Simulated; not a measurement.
**CdAu2S2: from a guess to a relaxed structure**

Where does this trial cell of CdAu2S2 go when cell and atoms are let free?

Method: DFT PBE, scalar-relativistic, plane waves, PAW.

## (1) Starting point

The structure is tetragonal, space group P4/mmm (No. 123). The conventional cell has a = 4.342 Å, b = 4.342 Å, c = 5.835 Å, α = 90.00°, β = 90.00°, γ = 90.00°. Around Cd (site symmetry 4/mmm) lie 8 Au at 3.52 Å and 8 S at 3.64 Å. S (site symmetry mmm) is surrounded by 4 Au at 2.48 Å. Au (site symmetry 4mm) has 1 Au at 2.40 Å and 4 S at 2.48 Å as nearest neighbours.

As a file:

```cif
data_structure
_symmetry_space_group_name_H-M 'P 1'
_symmetry_Int_Tables_number 1
_cell_length_a 4.3424
_cell_length_b 4.3424
_cell_length_c 5.8349
_cell_angle_alpha 90.000
_cell_angle_beta 90.000
_cell_angle_gamma 90.000
_cell_volume 110.03
loop_
_atom_site_label
_atom_site_type_symbol
_atom_site_fract_x
_atom_site_fract_y
_atom_site_fract_z
_atom_site_occupancy
Cd1 Cd 0.00000 0.00000 0.00000 1
S1 S 0.50000 0.00000 0.50000 1
S2 S 0.00000 0.50000 0.50000 1
Au1 Au 0.50000 0.50000 0.70532 1
Au2 Au 0.50000 0.50000 0.29468 1
```

The cell is invented: species swapped into a database cell of BaP2Pd2 (P4/mmm, No. 123), with Cd on the Ba sites, Au on the P sites and S on the Pd sites. Its size is a rough estimate.

## (2) The guess as it stands, on a coarse mesh

Contents of input.yaml:

```yaml
crystal:
  lattice:
    - [4.34240597, 0.0, 0.0]
    - [0.0, 4.34240597, 0.0]
    - [0.0, 0.0, 5.83494765]
  atoms:
    - { symbol: Cd, position: [0.0, 0.0, 0.0] }
    - { symbol: S, position: [0.5, 0.0, 0.5] }
    - { symbol: S, position: [0.0, 0.5, 0.5] }
    - { symbol: Au, position: [0.5, 0.5, 0.70531934] }
    - { symbol: Au, position: [0.5, 0.5, 0.29468066] }
basis:
  ecutwfc: 420
kpoints:
  mp_grid: { grid: [4, 4, 4] }
hamiltonian:
  xc: pbe
scf:
  occupations: { method: gaussian, width: 0.1 }
  lower_state_search: "off"
output:
  forces: true
  stress: true
  eigenvalues: true
```

On the command line:

```bash
$ dft run input.yaml --threads 1 --pin off --max-ram 2048MiB --backend cpu --events-out ev --progress --plain --runs-dir out
```

What it wrote (excerpt; [...] marks lines left out):

```text
Warning: RAYON_NUM_THREADS=1 ignored (pool sized by the plan → 1); use --threads N
[...]
Pseudopotentials: kind: paw
Pseudopotential: Cd, paw, valence charge 20, recommended cutoff 420 eV (normal), Cd.paw
Pseudopotential: S, paw, valence charge 6, recommended cutoff 420 eV (normal), S.paw
Pseudopotential: Au, paw, valence charge 19, recommended cutoff 420 eV (normal), Au.paw
Functional definition: PBE
[...]
Crystal: 5 atoms, lattice volume = 110.027 Å³
Basis set: ecut = 420 eV, 2155 PW (Γ), exchange–correlation on 60×60×80 points (8 copies of the dense FFT grid, shifted against one another)
Bands: 42, of which v1, the nominal top of the filled ones, is band 35 counted from 1 (34 counted from 0)
Symmetry: 16 space group operations
[...]
SCF converged after 8 iterations
Free energy (F): -36352.900722 eV
[...]
E sigma→0 (E₀):  -36352.884423 eV
Entropy (-TS):   -0.032597 eV (-6.519 meV/atom)
Fermi energy:    10.782685 eV
[...]
--- Forces (eV/Å), atoms counted from 1 ---
  atom   1  Cd    -0.00000000     0.00000000     0.00000000
  atom   2  S     -0.00000000    -0.00000000     0.00000000
  atom   3  S      0.00000000     0.00000000     0.00000000
  atom   4  Au     0.00000000     0.00000000     6.52974928
  atom   5  Au     0.00000000     0.00000000    -6.52974928
[...]
--- Stress (GPa, compression-positive) ---
        8.377739       0.000000       0.000000
        0.000000       8.377739       0.000000
        0.000000       0.000000      15.530000
  P = ⅓ Tr σ = 10.7618 GPa (107.618 kbar)
--- Band table (eV; the first three rows and the last of 18) ---
[...]
```

It took 5.7 s on 1 thread of Arm Neoverse V1, shared host; peak memory 0.38 GiB.

Read-out: pressure 10.8 GPa, largest force 6.53 eV/Å, gap on this mesh none (metal). A cheap, loose relaxation comes first.

[end of part 1 of 3]
